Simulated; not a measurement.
# Cl2FHNV: single points with varied inputs

How do the results and run time of Cl2FHNV respond when the settings are drawn wide?

Method: the settings change from run to run; program: unnamed code, Gaussian basis.

## 1. The geometry

The geometry comes from an earlier relaxation with PBE0-D4 in a triple-zeta def2 set; it is a stationary point.

SMILES `[NH]=[V]([F])([Cl])[Cl]`, 6 atoms, charge 0, spin multiplicity 1.

Atoms are counted from 1 here; the program's logs count them from 0.

Bond lengths: N1–V2 1.588 Å, N1–H6 1.013 Å, V2–F3 1.721 Å, V2–Cl4 2.142 Å, V2–Cl5 2.142 Å. Angles: V2–N1–H6 179.9°, N1–V2–F3 108.6°, N1–V2–Cl4 107.3°, N1–V2–Cl5 107.3°, F3–V2–Cl4 111.3°, F3–V2–Cl5 111.3°, Cl4–V2–Cl5 111.0°.

## 2. r2SCAN50/6-31G

Set apart from the defaults: charge +1, multiplicity 2, restricted open-shell orbitals, atoms shaken by 0.15 Å, high accuracy.

Contents of in.yaml:

```yaml
crystal:
  periodic: [false, false, false]
  atoms:
    - {symbol: N, position_ang: [-0.624017, 0.530278, 0.789404]}
    - {symbol: V, position_ang: [0.094709, -0.164568, -0.477526]}
    - {symbol: F, position_ang: [1.454198, -1.273434, -0.217912]}
    - {symbol: Cl, position_ang: [-1.315755, -1.174250, -1.451977]}
    - {symbol: Cl, position_ang: [0.623233, 1.720890, -1.225132]}
    - {symbol: H, position_ang: [-1.111688, 0.607462, 2.050976]}
basis:
  gaussian: {orbitals: 6-31G}
total_charge: 1
magnetization: {spin_polarized: false, initial_magnetization: 1}
hamiltonian: {xc: {name: r2SCAN50}}
accuracy: high
output: {forces: true}
```

Launch:

```console
> dft run in.yaml --threads 4 --pin off --events-out ev --progress --plain --max-ram 10444MiB
```

Log:

```text
Functional definition: r2SCAN50
  name "r2SCAN50"
  cite "Bursch, Neugebauer, Ehlert & Grimme, J. Chem. Phys. 156, 134105 (2022) doi:10.1063/5.0086040"
  cite "Furness, Kaplan, Ning, Perdew & Sun, J. Phys. Chem. Lett. 11, 8208 (2020) doi:10.1021/acs.jpclett.0c02405"
  cite "Furness, Kaplan, Ning, Perdew & Sun, J. Phys. Chem. Lett. 11, 9248 (2020) doi:10.1021/acs.jpclett.0c03077"
  parent r2scan
  parameter a = 0.5
  parameter k0 = 0.174
  parameter k1 = 0.065
  parameter a1 = 4.9479
  exchange = (1 - a)*r2scan_x(k0 = k0, k1 = k1, a1 = a1) + a*exact_x
  correlation = r2scan_c
1798 factors; integrals over basis functions are off by at most 3.5e-9 eV
mean field evaluation 1: about -54921.0990 eV, gradient 7.9e1 eV
mean field evaluation 2: about -54921.1010 eV, gradient 7.9e1 eV
mean field evaluation 4: about -54924.3562 eV, gradient 6.5e1 eV
mean field evaluation 8: about -54933.2196 eV, gradient 1.1e0 eV
mean field evaluation 16: about -54933.2280 eV, gradient 1.4e-1 eV
mean field evaluation 32: about -54848.3674 eV, gradient 1.2e2 eV
mean field evaluation 64: about -54900.6945 eV, gradient 8.4e1 eV
mean field -54933.23082012 eV, -2018.7589975582 hartree, gradient 3.3e-8 eV, S^2 0.750000; 6 other end points of the search recorded, 0 dependent functions left out
the calculation of the forces begins
reference -54933.23083503 eV, -2018.7589981060 hartree; 37, 36 occupied and 38, 39 virtual orbitals, 1798 factors
Total energy: -54933.23083503 eV, -2018.7589981060 hartree
Atom 0 at    -0.624017     0.530278     0.789404 Å, force    -2.774365     0.147849     7.386173 eV/Å
Atom 1 at     0.094709    -0.164568    -0.477526 Å, force     4.401795    -0.722543    -0.538424 eV/Å
Atom 2 at     1.454198    -1.273434    -0.217912 Å, force    -1.846526     1.600346     0.048143 eV/Å
Atom 3 at    -1.315755    -1.174250    -1.451977 Å, force    -1.926693    -1.267714    -1.363349 eV/Å
Atom 4 at     0.623233     1.720890    -1.225132 Å, force     0.185335     0.209047    -0.376155 eV/Å
Atom 5 at    -1.111688     0.607462     2.050976 Å, force     1.960454     0.033015    -5.156388 eV/Å
Dipole moment:    -0.541782     0.434643     0.818166 e Å
```

Wall time 13 s (4 threads of Intel Xeon 6975P-C, shared host); peak memory 0.86 GiB.

Largest force 7.891 eV/Å.

## 3. wB97/6-31G

This run has charge -1, multiplicity 2.

Contents of in.yaml:

```yaml
crystal:
  periodic: [false, false, false]
  atoms:
    - {symbol: N, position_ang: [-0.327808, 0.271248, 1.104747]}
    - {symbol: V, position_ang: [0.186365, -0.158406, -0.335324]}
    - {symbol: F, position_ang: [1.521419, -1.226994, -0.144098]}
    - {symbol: Cl, position_ang: [-1.445252, -1.124819, -1.330551]}
    - {symbol: Cl, position_ang: [0.763839, 1.629289, -1.363573]}
    - {symbol: H, position_ang: [-0.656564, 0.545683, 2.022599]}
basis:
  gaussian: {orbitals: 6-31G}
total_charge: -1
magnetization: {spin_polarized: true, initial_magnetization: 1}
hamiltonian: {xc: {name: wB97}}
output: {forces: true}
```

The command is unchanged.

Log:

```text
Functional definition: wB97
  name "wB97"
  cite "Chai & Head-Gordon, J. Chem. Phys. 128, 084106 (2008) doi:10.1063/1.2834918"
  cite "Becke, J. Chem. Phys. 107, 8554 (1997) doi:10.1063/1.475007"
  parameter omega = 0.4/bohr
  parameter cx1 = 1.13116
  parameter cx2 = -2.74915
  parameter cx3 = 12.0900
  parameter cx4 = -5.71642
  parameter css1 = -2.55352
  parameter css2 = 11.8926
  parameter css3 = -26.9452
  parameter css4 = 17.0927
  parameter cos1 = 3.99051
  parameter cos2 = -17.0066
  parameter cos3 = 1.07292
  parameter cos4 = 8.88211
  # The coefficients of nought are those of the uniform gas.
  exchange = spin_sum(e_x_unif_sr(omega)*poly(b97_u_x, 1, cx1, cx2, cx3, cx4)) + exact_x_lr(omega)
  correlation = spin_sum(e_c_pw_same_spin*poly(b97_u_same, 1, css1, css2, css3, css4))
      + integral(e_c_pw_opposite_spin*poly(b97_u_opposite, 1, cos1, cos2, cos3, cos4))
918 factors; integrals over basis functions are off by at most 3.2e-4 eV
307 factors; integrals over basis functions are off by at most 1.9e-5 eV
mean field evaluation 1: about -54948.2731 eV, gradient 4.5e1 eV
mean field evaluation 2: about -54844.2623 eV, gradient 1.9e2 eV
mean field evaluation 4: about -54957.6601 eV, gradient 5.9e0 eV
mean field evaluation 8: about -54957.8097 eV, gradient 5.8e-1 eV
mean field evaluation 16: about -54957.8290 eV, gradient 1.2e-2 eV
mean field evaluation 32: about -54957.8290 eV, gradient 2.7e-5 eV
mean field -54957.82904861 eV, -2019.6629657821 hartree, gradient 3.5e-6 eV, S^2 0.762825; 2 other end points of the search recorded, 0 dependent functions left out
the calculation of the forces begins
reference -54957.82903084 eV, -2019.6629651288 hartree; 38, 37 occupied and 37, 38 virtual orbitals, 918 factors
Total energy: -54957.82903084 eV, -2019.6629651288 hartree
Atom 0 at    -0.327808     0.271248     1.104747 Å, force    -0.977666     0.810146     2.212426 eV/Å
Atom 1 at     0.186365    -0.158406    -0.335324 Å, force     0.154285    -0.102882     1.696760 eV/Å
Atom 2 at     1.521419    -1.226994    -0.144098 Å, force     2.335419    -1.876954    -0.299341 eV/Å
Atom 3 at    -1.445252    -1.124819    -1.330551 Å, force    -2.214543    -1.273988    -1.677911 eV/Å
Atom 4 at     0.763839     1.629289    -1.363573 Å, force     0.743110     2.413362    -1.722166 eV/Å
Atom 5 at    -0.656564     0.545683     2.022599 Å, force    -0.040604     0.030317    -0.209768 eV/Å
Dipole moment:     0.015059    -0.006785     0.449533 e Å
```

It took 6 s on 4 threads of Intel Xeon 6975P-C, shared host; peak memory 0.38 GiB.

Largest force 3.057 eV/Å, ⟨S²⟩ 0.763.

## 4. PBE/def2-mTZVP

Options: relativity set to none.

Changes to in.yaml since step 3:

```diff
@@ -10,6 +10,4 @@
 basis:
-  gaussian: {orbitals: 6-31G}
-total_charge: -1
-magnetization: {spin_polarized: true, initial_magnetization: 1}
-hamiltonian: {xc: {name: wB97}}
+  gaussian: {orbitals: def2-mTZVP}
+hamiltonian: {xc: {name: PBE}, pseudopotentials: {relativity: none}}
 output: {forces: true}
```

Launched as before.

Log:

```text
Functional definition: PBE
  name "PBE"
  cite "Perdew, Burke & Ernzerhof, Phys. Rev. Lett. 77, 3865 (1996) doi:10.1103/PhysRevLett.77.3865"
  parent pbe
  parameter kappa = 0.804
  parameter beta = 0.06672455060314922
  exchange = pbe_x(kappa = kappa, mu = beta*pi^2/3)
  correlation = pbe_c(beta = beta)
1141 factors; their error is unknown
mean field evaluation 1: about -54928.1620 eV, gradient 9.0e1 eV
mean field evaluation 2: about -54704.7722 eV, gradient 3.7e2 eV
mean field evaluation 4: about -54929.2601 eV, gradient 9.2e1 eV
mean field evaluation 8: about -54943.2773 eV, gradient 1.1e0 eV
mean field evaluation 16: about -54943.2617 eV, gradient 6.5e-4 eV
mean field -54943.26166400 eV, -2019.1276242717 hartree, gradient 5.1e-5 eV, S^2 0.000000; 0 other end points of the search recorded, 0 dependent functions left out
the calculation of the forces begins
reference -54943.26170868 eV, -2019.1276259136 hartree; 37, 37 occupied and 81, 81 virtual orbitals, 1141 factors
Total energy: -54943.26170868 eV, -2019.1276259136 hartree
Atom 0 at    -0.327808     0.271248     1.104747 Å, force    -0.432278     0.361713     1.258139 eV/Å
Atom 1 at     0.186365    -0.158406    -0.335324 Å, force     0.185219    -0.164506    -1.339296 eV/Å
Atom 2 at     1.521419    -1.226994    -0.144098 Å, force     0.692791    -0.554378     0.109851 eV/Å
Atom 3 at    -1.445252    -1.124819    -1.330551 Å, force    -0.426839    -0.263234    -0.264473 eV/Å
Atom 4 at     0.763839     1.629289    -1.363573 Å, force     0.161177     0.469854    -0.273219 eV/Å
Atom 5 at    -0.656564     0.545683     2.022599 Å, force    -0.180070     0.150550     0.508998 eV/Å
Dipole moment:    -0.170538     0.141679     0.416139 e Å
```

Run time: 0.7 s. Hardware: 4 threads of Intel Xeon 6975P-C, shared host.

Largest force 1.379 eV/Å, dipole 2.26 D.

## 5. PBE/6-31G

Set apart from the defaults: multiplicity 3, atoms shaken by 0.08 Å, D3(BJ) with three-body dispersion.

Contents of in.yaml:

```yaml
crystal:
  periodic: [false, false, false]
  atoms:
    - {symbol: N, position_ang: [-0.291760, 0.293798, 0.975673]}
    - {symbol: V, position_ang: [0.079823, -0.114209, -0.234461]}
    - {symbol: F, position_ang: [1.520508, -1.352885, -0.163430]}
    - {symbol: Cl, position_ang: [-1.278571, -1.189549, -1.305678]}
    - {symbol: Cl, position_ang: [0.686193, 1.690941, -1.258171]}
    - {symbol: H, position_ang: [-0.703048, 0.505319, 2.160508]}
basis:
  gaussian: {orbitals: 6-31G}
magnetization: {spin_polarized: true, initial_magnetization: 2}
hamiltonian: {xc: {name: PBE}, dispersion: d3bjatm}
```

The command is unchanged.

Log:

```text
Functional definition: PBE
  name "PBE"
  cite "Perdew, Burke & Ernzerhof, Phys. Rev. Lett. 77, 3865 (1996) doi:10.1103/PhysRevLett.77.3865"
  parent pbe
  parameter kappa = 0.804
  parameter beta = 0.06672455060314922
  exchange = pbe_x(kappa = kappa, mu = beta*pi^2/3)
  correlation = pbe_c(beta = beta)
918 factors; integrals over basis functions are off by at most 3.3e-4 eV
mean field evaluation 1: about -54915.2782 eV, gradient 5.3e1 eV
mean field evaluation 2: about -54824.0611 eV, gradient 1.4e2 eV
mean field evaluation 4: about -54914.4009 eV, gradient 5.5e1 eV
mean field evaluation 8: about -54923.7058 eV, gradient 2.9e1 eV
mean field evaluation 16: about -54928.3239 eV, gradient 1.2e0 eV
mean field evaluation 32: about -54925.9286 eV, gradient 1.8e1 eV
mean field evaluation 64: about -54927.7707 eV, gradient 7.6e0 eV
mean field evaluation 96: about -54928.1951 eV, gradient 5.8e-1 eV
mean field evaluation 128: about -54928.2713 eV, gradient 5.4e-1 eV
mean field -54928.34816101 eV, -2018.5795631456 hartree, gradient 8.7e-6 eV, S^2 2.001995; 10 other end points of the search recorded, 0 dependent functions left out
reference -54928.34823169 eV, -2018.5795657429 hartree; 38, 36 occupied and 37, 39 virtual orbitals, 918 factors
Total energy: -54928.52377125 eV, -2018.5860167028 hartree
```

Wall time 5.5 s (4 threads of Intel Xeon 6975P-C, shared host).

⟨S²⟩ 2.002.

## 6. revPBE/def2-TZVP

Set apart from the defaults: atoms shaken by 0.03 Å.

Contents of in.yaml:

```yaml
crystal:
  periodic: [false, false, false]
  atoms:
    - {symbol: N, position_ang: [-0.345242, 0.237445, 1.107174]}
    - {symbol: V, position_ang: [0.158575, -0.155628, -0.266916]}
    - {symbol: F, position_ang: [1.515092, -1.204976, -0.117753]}
    - {symbol: Cl, position_ang: [-1.450727, -1.091206, -1.351306]}
    - {symbol: Cl, position_ang: [0.758282, 1.639205, -1.413135]}
    - {symbol: H, position_ang: [-0.710718, 0.484235, 2.009605]}
basis:
  gaussian: {orbitals: def2-TZVP}
hamiltonian: {xc: {name: revPBE}}
output: {forces: true}
```

The command is unchanged.

Log:

```text
Functional definition: revPBE
  name "revPBE"
  cite "Zhang & Yang, Phys. Rev. Lett. 80, 890 (1998) doi:10.1103/PhysRevLett.80.890"
  cite "Perdew, Burke & Ernzerhof, Phys. Rev. Lett. 77, 3865 (1996) doi:10.1103/PhysRevLett.77.3865"
  parameter kappa = 1.245
  parameter beta = 0.06672455060314922
  exchange = pbe_x(kappa = kappa, mu = beta*pi^2/3)
  correlation = pbe_c(beta = beta)
1301 factors; their error is unknown
mean field evaluation 1: about -54939.7835 eV, gradient 9.0e1 eV
mean field evaluation 2: about -54846.3500 eV, gradient 1.9e2 eV
mean field evaluation 4: about -54934.7756 eV, gradient 1.2e2 eV
mean field evaluation 8: about -54955.3779 eV, gradient 9.4e-3 eV
mean field -54955.36865831 eV, -2019.5725481060 hartree, gradient 1.2e-5 eV, S^2 0.000000; 0 other end points of the search recorded, 0 dependent functions left out
the calculation of the forces begins
reference -54955.36871283 eV, -2019.5725501096 hartree; 37, 37 occupied and 150, 150 virtual orbitals, 1301 factors
Total energy: -54955.36871283 eV, -2019.5725501096 hartree
Atom 0 at    -0.345242     0.237445     1.107174 Å, force    -1.853246     1.507591     5.065576 eV/Å
Atom 1 at     0.158575    -0.155628    -0.266916 Å, force     1.887918    -0.661843    -6.454705 eV/Å
Atom 2 at     1.515092    -1.204976    -0.117753 Å, force     0.717056    -0.630986     0.274268 eV/Å
Atom 3 at    -1.450727    -1.091206    -1.351306 Å, force    -0.356233    -0.234785    -0.046747 eV/Å
Atom 4 at     0.758282     1.639205    -1.413135 Å, force    -0.118027    -0.191926     0.384597 eV/Å
Atom 5 at    -0.710718     0.484235     2.009605 Å, force    -0.277467     0.211949     0.777010 eV/Å
Dipole moment:    -0.221753     0.085876     0.518184 e Å
```

It took 1.3 s on 4 threads of Intel Xeon 6975P-C, shared host; peak memory 0.29 GiB.

Largest force 6.758 eV/Å, dipole 2.74 D.

[end of part 1 of 2]
